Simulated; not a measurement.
# C₂H₇NOSi: one molecule under many settings

Aim: run C₂H₇NOSi under a spread of inputs, and see what each costs and gives.

The runs use an electronic-structure code, Gaussian basis; the settings change from run to run.

## Step 1: The molecule

The geometry comes from an earlier relaxation with PBE0-D4 in a triple-zeta def2 set; it is a stationary point, not always the lowest conformer.

SMILES `C[Si]1(N)CO1`, 12 atoms, charge 0, spin multiplicity 1.

Atoms are counted from 1 here; the program's logs count them from 0.

Bond lengths: C1–Si2 1.850 Å, C1–H6 1.093 Å, C1–H7 1.092 Å, C1–H8 1.091 Å, Si2–N3 1.694 Å, Si2–C4 1.800 Å, Si2–O5 1.652 Å, N3–H9 1.005 Å, N3–H10 1.005 Å, C4–O5 1.499 Å, C4–H11 1.089 Å, C4–H12 1.090 Å. Angles: Si2–C1–H6 110.8°, Si2–C1–H7 111.4°, Si2–C1–H8 109.8°, H6–C1–H7 108.2°, H6–C1–H8 108.0°, H7–C1–H8 108.6°, C1–Si2–N3 109.6°, C1–Si2–C4 123.9°, C1–Si2–O5 117.9°, N3–Si2–C4 122.6°, N3–Si2–O5 119.7°, C4–Si2–O5 51.2°, Si2–N3–H9 123.1°, Si2–N3–H10 122.2°, H9–N3–H10 112.8°, Si2–C4–O5 59.3°, Si2–C4–H11 123.9°, Si2–C4–H12 122.4° and more.

## Step 2: B97M-V/cc-pVDZ

This run has relativity set to scalar.

Input file in.yaml:

```yaml
crystal:
  periodic: [false, false, false]
  atoms:
    - {symbol: C, position_ang: [-1.390860, 0.319206, 0.881662]}
    - {symbol: Si, position_ang: [0.165332, 0.066645, -0.086539]}
    - {symbol: N, position_ang: [1.506968, 0.358185, 0.906009]}
    - {symbol: C, position_ang: [0.265424, -0.924159, -1.585745]}
    - {symbol: O, position_ang: [0.185884, 0.570504, -1.660061]}
    - {symbol: H, position_ang: [-1.464786, 1.350582, 1.236949]}
    - {symbol: H, position_ang: [-1.432631, -0.343473, 1.748815]}
    - {symbol: H, position_ang: [-2.256431, 0.117706, 0.248767]}
    - {symbol: H, position_ang: [2.454956, 0.324507, 0.572728]}
    - {symbol: H, position_ang: [1.424359, 0.812580, 1.798631]}
    - {symbol: H, position_ang: [-0.592117, -1.407112, -2.052303]}
    - {symbol: H, position_ang: [1.211000, -1.300370, -1.974813]}
basis:
  gaussian: {orbitals: cc-pVDZ}
hamiltonian: {xc: {name: B97M-V}, pseudopotentials: {relativity: scalar}}
```

Started as:

```sh
$ dft run in.yaml --threads 4 --pin off --events-out ev --progress --plain --max-ram 10444MiB
```

Standard output:

```text
Functional definition: B97M-V
  name "B97M-V"
  cite "Mardirossian & Head-Gordon, J. Chem. Phys. 142, 074111 (2015) doi:10.1063/1.4907719"
  cite "Becke, J. Chem. Phys. 107, 8554 (1997) doi:10.1063/1.475007"
  cite "Vydrov & Van Voorhis, J. Chem. Phys. 133, 244103 (2010) doi:10.1063/1.3521275"
  # Of w^i u^j: cxij and so on, Table III.
  parameter cx00 = 1.000
  parameter cx01 = 1.308
  parameter cx02 = 1.901
  parameter cx10 = 0.416
  parameter cx11 = 3.070
  parameter css00 = 1.000
  parameter css02 = -1.855
  parameter css10 = -5.668
  parameter css32 = -20.497
  parameter css42 = -20.364
  parameter cos00 = 1.000
  parameter cos01 = 1.573
  parameter cos03 = -6.298
  parameter cos10 = 2.535
  parameter cos32 = -6.427
  parameter b = 6.0
  parameter c = 0.01
  gx(w, u) = cx00 + cx01*u + cx02*u^2 + (cx10 + cx11*u)*w
  gss(w, u) = css00 + css02*u^2 + css10*w + (css32*w^3 + css42*w^4)*u^2
  gos(w, u) = cos00 + cos01*u + cos03*u^3 + cos10*w + cos32*w^3*u^2
  exchange = spin_sum(e_x_unif_s*gx(b97_w, b97_u_x))
  correlation = spin_sum(e_c_pw_mod_same_spin*gss(b97_w, b97_u_same))
      + integral(e_c_pw_mod_opposite_spin*gos(b97_w_opposite, b97_u_opposite)) + vv10(b, c)
1337 factors; their error is unknown
mean field evaluation 1: about -13605.3477 eV, gradient 7.8e1 eV
mean field evaluation 2: about -13593.3759 eV, gradient 1.0e2 eV
mean field evaluation 4: about -13618.1359 eV, gradient 5.8e0 eV
mean field evaluation 8: about -13618.1639 eV, gradient 1.8e-1 eV
mean field evaluation 16: about -13618.1639 eV, gradient 4.7e-5 eV
mean field -13618.16392566 eV, -500.4582935451 hartree, gradient 4.7e-5 eV, S^2 0.000000; 0 other end points of the search recorded, 0 dependent functions left out
reference -13618.16397797 eV, -500.4582954675 hartree; 24, 24 occupied and 85, 85 virtual orbitals, 1337 factors
Total energy: -13618.16397797 eV, -500.4582954675 hartree
Relativity: scalar
```

Wall time 4.1 s (4 threads of Arm Neoverse V1, shared host).

## Step 3: wB97M-V/def2-SVPD

This run has finite nuclei, a point charge of 1.00 e beside it.

Changes to in.yaml since step 2:

```diff
@@ -16,3 +16,4 @@
 basis:
-  gaussian: {orbitals: cc-pVDZ}
-hamiltonian: {xc: {name: B97M-V}, pseudopotentials: {relativity: scalar}}
+  gaussian: {orbitals: def2-SVPD, nuclear_model: gaussian, point_charges: [{charge: 1.00, position_ang: [6.526, -0.715, 0.801]}]}
+hamiltonian: {xc: {name: wB97M-V}}
+output: {forces: true}
```

Same command.

Standard output, cut to the lines that bear on the results:

```text
Functional definition: wB97M-V
  name "wB97M-V"
  cite "Mardirossian & Head-Gordon, J. Chem. Phys. 144, 214110 (2016) doi:10.1063/1.4952647"
  cite "Becke, J. Chem. Phys. 107, 8554 (1997) doi:10.1063/1.475007"
  cite "Vydrov & Van Voorhis, J. Chem. Phys. 133, 244103 (2010) doi:10.1063/1.3521275"
  # Of w^i u^j: cxij and so on, Table III.
[...]
  gx(w, u) = 1 - cx + cx01*u + cx10*w
  gss(w, u) = css00 + css04*u^4 + css10*w + css20*w^2 + css43*w^4*u^3
  gos(w, u) = cos00 + cos10*w + (cos20 + cos21*u)*w^2 + (cos60 + cos61*u)*w^6
[...]
      + integral(e_c_pw_mod_opposite_spin*gos(b97_w_opposite, b97_u_opposite)) + vv10(b, c)
1383 factors; their error is unknown
584 factors; integrals over basis functions are off by at most 1.2e-5 eV
[...]
Atom 2 at     1.506968     0.358185     0.906009 Å, force     0.664154    -0.010014     0.324471 eV/Å
Atom 3 at     0.265424    -0.924159    -1.585745 Å, force     0.050832    -0.064943    -0.062886 eV/Å
Atom 4 at     0.185884     0.570504    -1.660061 Å, force     0.160619     0.285511    -0.790417 eV/Å
Atom 5 at    -1.464786     1.350582     1.236949 Å, force    -0.032232     0.206083     0.067477 eV/Å
Atom 6 at    -1.432631    -0.343473     1.748815 Å, force    -0.033261    -0.132328     0.180533 eV/Å
Atom 7 at    -2.256431     0.117706     0.248767 Å, force    -0.158759    -0.038078    -0.125893 eV/Å
Atom 8 at     2.454956     0.324507     0.572728 Å, force     0.117450     0.062932    -0.087447 eV/Å
Atom 9 at     1.424359     0.812580     1.798631 Å, force    -0.038965     0.135337     0.250295 eV/Å
Atom 10 at    -0.592117    -1.407112    -2.052303 Å, force    -0.136301    -0.087728    -0.072348 eV/Å
Atom 11 at     1.211000    -1.300370    -1.974813 Å, force     0.178348    -0.071918    -0.139479 eV/Å
Dipole moment:    -0.132020    -0.079488     0.546292 e Å
```

Wall time 8.5 s (4 threads of Arm Neoverse V1, shared host); peak memory 0.56 GiB.

Largest force 1.218 eV/Å, dipole 2.73 D.

## Step 4: B2PLYP/cc-pVTZ-DK

Changes to in.yaml since step 3:

```diff
@@ -16,4 +16,3 @@
 basis:
-  gaussian: {orbitals: def2-SVPD, nuclear_model: gaussian, point_charges: [{charge: 1.00, position_ang: [6.526, -0.715, 0.801]}]}
-hamiltonian: {xc: {name: wB97M-V}}
-output: {forces: true}
+  gaussian: {orbitals: cc-pVTZ-DK}
+hamiltonian: {xc: {name: B2PLYP}}
```

Launched as before.

Standard output, cut to the lines that bear on the results:

```text
Functional definition: B2PLYP
  name "B2PLYP"
  cite "Grimme, J. Chem. Phys. 124, 034108 (2006) doi:10.1063/1.2148954"
  cite "Becke, Phys. Rev. A 38, 3098 (1988) doi:10.1103/PhysRevA.38.3098"
  cite "Lee, Yang & Parr, Phys. Rev. B 37, 785 (1988) doi:10.1103/PhysRevB.37.785"
[...]
1434 factors; integrals over basis functions are off by at most 1.2e-3 eV
[...]
mean field -13609.81178689 eV, -500.1513581064 hartree, gradient 8.6e-6 eV, S^2 0.000000; 0 other end points of the search recorded, 0 dependent functions left out
9 core orbitals not correlated: weight in the atoms' cores, before any rotation towards them, 1.000 or more for the frozen orbitals, at most 0.000 for the correlated occupied ones
reference -13609.81195436 eV, -500.1513642607 hartree; 15, 15 occupied and 228, 228 virtual orbitals, 1434 factors
second order -30.11428913 eV of doubles, -0.00000000 eV of singles
Total energy: -13617.94281242 eV, -500.4501677833 hartree
Relativity: scalar
```

It took 4.7 s on 4 threads of Arm Neoverse V1, shared host; peak memory 0.61 GiB.

## Step 5: BHLYP/pcseg-2

This run has atoms shaken by 0.08 Å, a point charge of 1.00 e beside it, D3(BJ) dispersion, the search for lower states set to light.

Input file in.yaml:

```yaml
crystal:
  periodic: [false, false, false]
  atoms:
    - {symbol: C, position_ang: [-1.355591, 0.441441, 0.863319]}
    - {symbol: Si, position_ang: [0.224713, 0.034555, -0.200670]}
    - {symbol: N, position_ang: [1.476642, 0.474686, 0.999786]}
    - {symbol: C, position_ang: [0.300813, -1.045979, -1.604716]}
    - {symbol: O, position_ang: [0.117970, 0.646518, -1.586168]}
    - {symbol: H, position_ang: [-1.557157, 1.442942, 1.297608]}
    - {symbol: H, position_ang: [-1.330875, -0.223672, 1.840134]}
    - {symbol: H, position_ang: [-2.334584, 0.169598, 0.296959]}
    - {symbol: H, position_ang: [2.545525, 0.281153, 0.479883]}
    - {symbol: H, position_ang: [1.502521, 0.909199, 1.873493]}
    - {symbol: H, position_ang: [-0.664877, -1.504333, -2.135040]}
    - {symbol: H, position_ang: [1.328522, -1.300715, -1.945201]}
basis:
  gaussian: {orbitals: pcseg-2, point_charges: [{charge: 1.00, position_ang: [7.233, -0.004, -0.374]}]}
hamiltonian: {xc: {name: BHLYP}, dispersion: d3bj}
scf: {lower_state_search: light}
output: {forces: true}
```

The command is unchanged.

Standard output, cut to the lines that bear on the results:

```text
Functional definition: BHLYP
  name "BHLYP"
  cite "Becke, J. Chem. Phys. 98, 1372 (1993) doi:10.1063/1.464304"
  cite "Becke, Phys. Rev. A 38, 3098 (1988) doi:10.1103/PhysRevA.38.3098"
  cite "Lee, Yang & Parr, Phys. Rev. B 37, 785 (1988) doi:10.1103/PhysRevB.37.785"
[...]
1378 factors; their error is unknown
[...]
mean field -13600.66743338 eV, -499.8153093132 hartree, gradient 2.5e-5 eV, S^2 0.000000; 0 other end points of the search recorded, 0 dependent functions left out
[...]
reference -13600.66763862 eV, -499.8153168555 hartree; 24, 24 occupied and 228, 228 virtual orbitals, 1378 factors
Total energy: -13600.99622381 eV, -499.8273921386 hartree
Atom 0 at    -1.355591     0.441441     0.863319 Å, force    -1.449654    -2.278467     1.053211 eV/Å
Atom 1 at     0.224713     0.034555    -0.200670 Å, force    -1.603056     1.686510     8.003813 eV/Å
Atom 2 at     1.476642     0.474686     0.999786 Å, force     3.741189    -2.853628    -6.152998 eV/Å
Atom 3 at     0.300813    -1.045979    -1.604716 Å, force    -1.366247     0.306924    -1.224482 eV/Å
Atom 4 at     0.117970     0.646518    -1.586168 Å, force     0.969423    -0.701948    -4.383432 eV/Å
Atom 5 at    -1.557157     1.442942     1.297608 Å, force     0.812576    -0.474593    -0.868078 eV/Å
Atom 6 at    -1.330875    -0.223672     1.840134 Å, force    -0.164200     1.099871    -2.131473 eV/Å
Atom 7 at    -2.334584     0.169598     0.296959 Å, force     1.891997     0.351181     1.045413 eV/Å
Atom 8 at     2.545525     0.281153     0.479883 Å, force    -4.241082     1.156216     2.838945 eV/Å
Atom 9 at     1.502521     0.909199     1.873493 Å, force    -0.060232     0.418437     0.814582 eV/Å
Atom 10 at    -0.664877    -1.504333    -2.135040 Å, force     2.883435     1.075378     1.325667 eV/Å
Atom 11 at     1.328522    -1.300715    -1.945201 Å, force    -1.437685     0.198623    -0.316591 eV/Å
Dipole moment:     0.031675    -0.377493     0.218794 e Å
```

Wall time 4.1 s (4 threads of Arm Neoverse V1, shared host); peak memory 0.65 GiB.

Largest force 8.335 eV/Å, dipole 2.10 D.

## Step 6: wB97M-V/ANO-RCC-VTZP

Set apart from the defaults: multiplicity 3, density fitting with def2-universal-jkfit, a grid of angular degree 47.

Input file in.yaml:

```yaml
crystal:
  periodic: [false, false, false]
  atoms:
    - {symbol: C, position_ang: [-1.390860, 0.319206, 0.881662]}
    - {symbol: Si, position_ang: [0.165332, 0.066645, -0.086539]}
    - {symbol: N, position_ang: [1.506968, 0.358185, 0.906009]}
    - {symbol: C, position_ang: [0.265424, -0.924159, -1.585745]}
    - {symbol: O, position_ang: [0.185884, 0.570504, -1.660061]}
    - {symbol: H, position_ang: [-1.464786, 1.350582, 1.236949]}
    - {symbol: H, position_ang: [-1.432631, -0.343473, 1.748815]}
    - {symbol: H, position_ang: [-2.256431, 0.117706, 0.248767]}
    - {symbol: H, position_ang: [2.454956, 0.324507, 0.572728]}
    - {symbol: H, position_ang: [1.424359, 0.812580, 1.798631]}
    - {symbol: H, position_ang: [-0.592117, -1.407112, -2.052303]}
    - {symbol: H, position_ang: [1.211000, -1.300370, -1.974813]}
basis:
  gaussian: {orbitals: ANO-RCC-VTZP, fitting: {mean_field: def2-universal-jkfit}, final_grid: {core_spheres: 20, valence_spheres: 16, degree: 47}}
magnetization: {spin_polarized: true, initial_magnetization: 2}
hamiltonian: {xc: {name: wB97M-V}}
output: {forces: true}
```

The command is unchanged.

Standard output:

```text
Functional definition: wB97M-V
  name "wB97M-V"
  cite "Mardirossian & Head-Gordon, J. Chem. Phys. 144, 214110 (2016) doi:10.1063/1.4952647"
  cite "Becke, J. Chem. Phys. 107, 8554 (1997) doi:10.1063/1.475007"
  cite "Vydrov & Van Voorhis, J. Chem. Phys. 133, 244103 (2010) doi:10.1063/1.3521275"
  # Of w^i u^j: cxij and so on, Table III.
  parameter omega = 0.3/bohr
  parameter cx = 0.15
  parameter cx01 = 1.007
  parameter cx10 = 0.259
  parameter css00 = 0.443
  parameter css04 = -1.437
  parameter css10 = -4.535
  parameter css20 = -3.390
  parameter css43 = 4.278
  parameter cos00 = 1.000
  parameter cos10 = 1.358
  parameter cos20 = 2.924
  parameter cos21 = -8.812
  parameter cos60 = -1.390
  parameter cos61 = 9.142
  parameter b = 6.0
  parameter c = 0.01
  gx(w, u) = 1 - cx + cx01*u + cx10*w
  gss(w, u) = css00 + css04*u^4 + css10*w + css20*w^2 + css43*w^4*u^3
  gos(w, u) = cos00 + cos10*w + (cos20 + cos21*u)*w^2 + (cos60 + cos61*u)*w^6
  exchange = spin_sum(e_x_unif_sr(omega)*gx(b97_w, b97_u_x)) + cx*exact_x_sr(omega) + exact_x_lr(omega)
  correlation = spin_sum(e_c_pw_mod_same_spin*gss(b97_w, b97_u_same))
      + integral(e_c_pw_mod_opposite_spin*gos(b97_w_opposite, b97_u_opposite)) + vv10(b, c)
558 factors; integrals over basis functions are off by at most 5.0e-1 eV
558 factors; integrals over basis functions are off by at most 1.9e-4 eV
mean field evaluation 1: about -13608.0638 eV, gradient 4.8e1 eV
mean field evaluation 2: about -13608.7557 eV, gradient 4.8e1 eV
mean field evaluation 4: about -13617.0772 eV, gradient 2.7e0 eV
mean field evaluation 8: about -13617.2396 eV, gradient 4.9e-1 eV
mean field evaluation 16: about -13617.3239 eV, gradient 1.8e-1 eV
mean field evaluation 32: about -13617.3390 eV, gradient 5.9e-2 eV
mean field -13617.33903519 eV, -500.4279793792 hartree, gradient 5.2e-6 eV, S^2 2.016528; 6 other end points of the search recorded, 0 dependent functions left out
the calculation of the forces begins
reference -13617.33909581 eV, -500.4279816070 hartree; 25, 23 occupied and 227, 229 virtual orbitals, 558 factors
Total energy: -13617.33909581 eV, -500.4279816070 hartree
Relativity: scalar
Atom 0 at    -1.390860     0.319206     0.881662 Å, force    -0.262218    -0.133773    -0.268574 eV/Å
Atom 1 at     0.165332     0.066645    -0.086539 Å, force    -1.091277     1.217906     3.560439 eV/Å
Atom 2 at     1.506968     0.358185     0.906009 Å, force    -0.206881    -0.130519    -1.302918 eV/Å
Atom 3 at     0.265424    -0.924159    -1.585745 Å, force     0.426507     0.511358    -3.513873 eV/Å
Atom 4 at     0.185884     0.570504    -1.660061 Å, force     0.395101    -1.836259    -0.477743 eV/Å
Atom 5 at    -1.464786     1.350582     1.236949 Å, force     0.144898    -0.036113    -0.068871 eV/Å
Atom 6 at    -1.432631    -0.343473     1.748815 Å, force     0.128347     0.050648    -0.126425 eV/Å
Atom 7 at    -2.256431     0.117706     0.248767 Å, force    -0.076537    -0.001848     0.007402 eV/Å
Atom 8 at     2.454956     0.324507     0.572728 Å, force     0.951408    -0.039603    -0.285822 eV/Å
Atom 9 at     1.424359     0.812580     1.798631 Å, force    -0.086052     0.332560     1.491426 eV/Å
Atom 10 at    -0.592117    -1.407112    -2.052303 Å, force    -0.288113    -0.004274     0.598339 eV/Å
Atom 11 at     1.211000    -1.300370    -1.974813 Å, force    -0.035182     0.069916     0.386621 eV/Å
Dipole moment:    -0.737101    -0.425071    -0.533754 e Å
```

Run time: 62 s. Hardware: 4 threads of Arm Neoverse V1, shared host; peak memory 1.1 GiB.

Largest force 3.918 eV/Å, dipole 4.82 D, ⟨S²⟩ 2.017.

## Step 7: revPBE0/def2-TZVP

Set apart from the defaults: D3(BJ) dispersion, high accuracy.

Changes to in.yaml since step 6:

```diff
@@ -16,5 +16,5 @@
 basis:
-  gaussian: {orbitals: ANO-RCC-VTZP, fitting: {mean_field: def2-universal-jkfit}, final_grid: {core_spheres: 20, valence_spheres: 16, degree: 47}}
-magnetization: {spin_polarized: true, initial_magnetization: 2}
-hamiltonian: {xc: {name: wB97M-V}}
+  gaussian: {orbitals: def2-TZVP}
+hamiltonian: {xc: {name: revPBE0}, dispersion: d3bj}
+accuracy: high
 output: {forces: true}
```

Launched as before.

Standard output, cut to the lines that bear on the results:

```text
Functional definition: revPBE0
  name "revPBE0"
  cite "Zhang & Yang, Phys. Rev. Lett. 80, 890 (1998) doi:10.1103/PhysRevLett.80.890"
  cite "Adamo & Barone, J. Chem. Phys. 110, 6158 (1999) doi:10.1063/1.478522"
  cite "Perdew, Burke & Ernzerhof, Phys. Rev. Lett. 77, 3865 (1996) doi:10.1103/PhysRevLett.77.3865"
[...]
3769 factors; integrals over basis functions are off by at most 5.6e-9 eV
[...]
mean field -13602.21884740 eV, -499.8723227268 hartree, gradient 8.3e-8 eV, S^2 0.000000; 0 other end points of the search recorded, 0 dependent functions left out
[...]
reference -13602.21885124 eV, -499.8723228680 hartree; 24, 24 occupied and 179, 179 virtual orbitals, 3769 factors
Total energy: -13602.73746250 eV, -499.8913814803 hartree
Atom 0 at    -1.390860     0.319206     0.881662 Å, force    -0.066786     0.007452     0.035492 eV/Å
[...]
Atom 2 at     1.506968     0.358185     0.906009 Å, force     0.083590     0.013207     0.073445 eV/Å
Atom 3 at     0.265424    -0.924159    -1.585745 Å, force     0.004652    -0.124748    -0.020249 eV/Å
Atom 4 at     0.185884     0.570504    -1.660061 Å, force    -0.005338     0.142941    -0.106524 eV/Å
Atom 5 at    -1.464786     1.350582     1.236949 Å, force     0.003377     0.013607     0.005472 eV/Å
Atom 6 at    -1.432631    -0.343473     1.748815 Å, force     0.003053    -0.007446     0.012747 eV/Å
Atom 7 at    -2.256431     0.117706     0.248767 Å, force    -0.007438    -0.003626    -0.009519 eV/Å
Atom 8 at     2.454956     0.324507     0.572728 Å, force    -0.001860     0.003466    -0.001773 eV/Å
Atom 9 at     1.424359     0.812580     1.798631 Å, force     0.000192    -0.000687    -0.003642 eV/Å
Atom 10 at    -0.592117    -1.407112    -2.052303 Å, force    -0.011578    -0.007075    -0.006624 eV/Å
Atom 11 at     1.211000    -1.300370    -1.974813 Å, force     0.013394    -0.005909    -0.005078 eV/Å
Dipole moment:     0.086796    -0.068671     0.561866 e Å
```

It took 14 s on 4 threads of Arm Neoverse V1, shared host; peak memory 1.2 GiB.

Largest force 0.178 eV/Å, dipole 2.75 D.

## Step 8: RPBE/def2-mTZVP

Set apart from the defaults: atoms shaken by 0.15 Å, D3(BJ) with three-body dispersion, high accuracy.

Input file in.yaml:

```yaml
crystal:
  periodic: [false, false, false]
  atoms:
    - {symbol: C, position_ang: [-1.001056, 0.236544, 0.600326]}
    - {symbol: Si, position_ang: [0.327235, 0.009776, 0.120680]}
    - {symbol: N, position_ang: [1.528485, 0.460740, 0.954488]}
    - {symbol: C, position_ang: [0.458682, -0.974827, -1.742662]}
    - {symbol: O, position_ang: [0.256852, 0.784366, -1.711719]}
    - {symbol: H, position_ang: [-1.291479, 1.280516, 1.208511]}
    - {symbol: H, position_ang: [-1.265015, -0.024410, 1.538423]}
    - {symbol: H, position_ang: [-2.502246, -0.082055, 0.284465]}
    - {symbol: H, position_ang: [2.617459, 0.262797, 0.765219]}
    - {symbol: H, position_ang: [1.651360, 0.740444, 1.541744]}
    - {symbol: H, position_ang: [-0.545489, -1.335023, -1.906617]}
    - {symbol: H, position_ang: [1.171635, -1.308807, -2.170991]}
basis:
  gaussian: {orbitals: def2-mTZVP}
hamiltonian: {xc: {name: RPBE}, dispersion: d3bjatm}
accuracy: high
output: {forces: true}
```

The command is unchanged.

Standard output, cut to the lines that bear on the results:

```text
Functional definition: RPBE
  name "RPBE"
  cite "Hammer, Hansen & Nørskov, Phys. Rev. B 59, 7413 (1999) doi:10.1103/PhysRevB.59.7413"
  cite "Perdew, Burke & Ernzerhof, Phys. Rev. Lett. 77, 3865 (1996) doi:10.1103/PhysRevLett.77.3865"
[...]
2569 factors; integrals over basis functions are off by at most 6.4e-9 eV
[...]
mean field -13587.58382888 eV, -499.3344957162 hartree, gradient 3.4e-8 eV, S^2 0.000000; 0 other end points of the search recorded, 0 dependent functions left out
[...]
reference -13587.58383319 eV, -499.3344958747 hartree; 24, 24 occupied and 100, 100 virtual orbitals, 2569 factors
Total energy: -13589.07419461 eV, -499.3892656467 hartree
Atom 0 at    -1.001056     0.236544     0.600326 Å, force   -25.419624     6.078979     7.895990 eV/Å
Atom 1 at     0.327235     0.009776     0.120680 Å, force    14.303387    -5.106597   -18.563939 eV/Å
Atom 2 at     1.528485     0.460740     0.954488 Å, force     0.988452   -21.912477   -44.224456 eV/Å
Atom 3 at     0.458682    -0.974827    -1.742662 Å, force   -10.169561     7.729591     9.033727 eV/Å
Atom 4 at     0.256852     0.784366    -1.711719 Å, force     0.867146    -3.382960     2.023209 eV/Å
Atom 5 at    -1.291479     1.280516     1.208511 Å, force     0.970667    -0.615559    -2.615854 eV/Å
Atom 6 at    -1.265015    -0.024410     1.538423 Å, force    -0.267245    -3.121189     3.875371 eV/Å
Atom 7 at    -2.502246    -0.082055     0.284465 Å, force     4.253257     0.792919    -0.145308 eV/Å
Atom 8 at     2.617459     0.262797     0.765219 Å, force    -3.000730    -0.144361    -0.908519 eV/Å
Atom 9 at     1.651360     0.740444     1.541744 Å, force     8.124784    24.063030    49.865279 eV/Å
Atom 10 at    -0.545489    -1.335023    -1.906617 Å, force    -0.157053    -0.384084    -0.536420 eV/Å
Atom 11 at     1.171635    -1.308807    -2.170991 Å, force     9.506519    -3.997290    -5.699079 eV/Å
Dipole moment:     0.115822    -0.261324     1.139063 e Å
```

Run time: 4.9 s. Hardware: 4 threads of Arm Neoverse V1, shared host; peak memory 0.38 GiB.

Largest force 55.961 eV/Å, dipole 5.64 D.

(Part 1 of 2 ends here.)
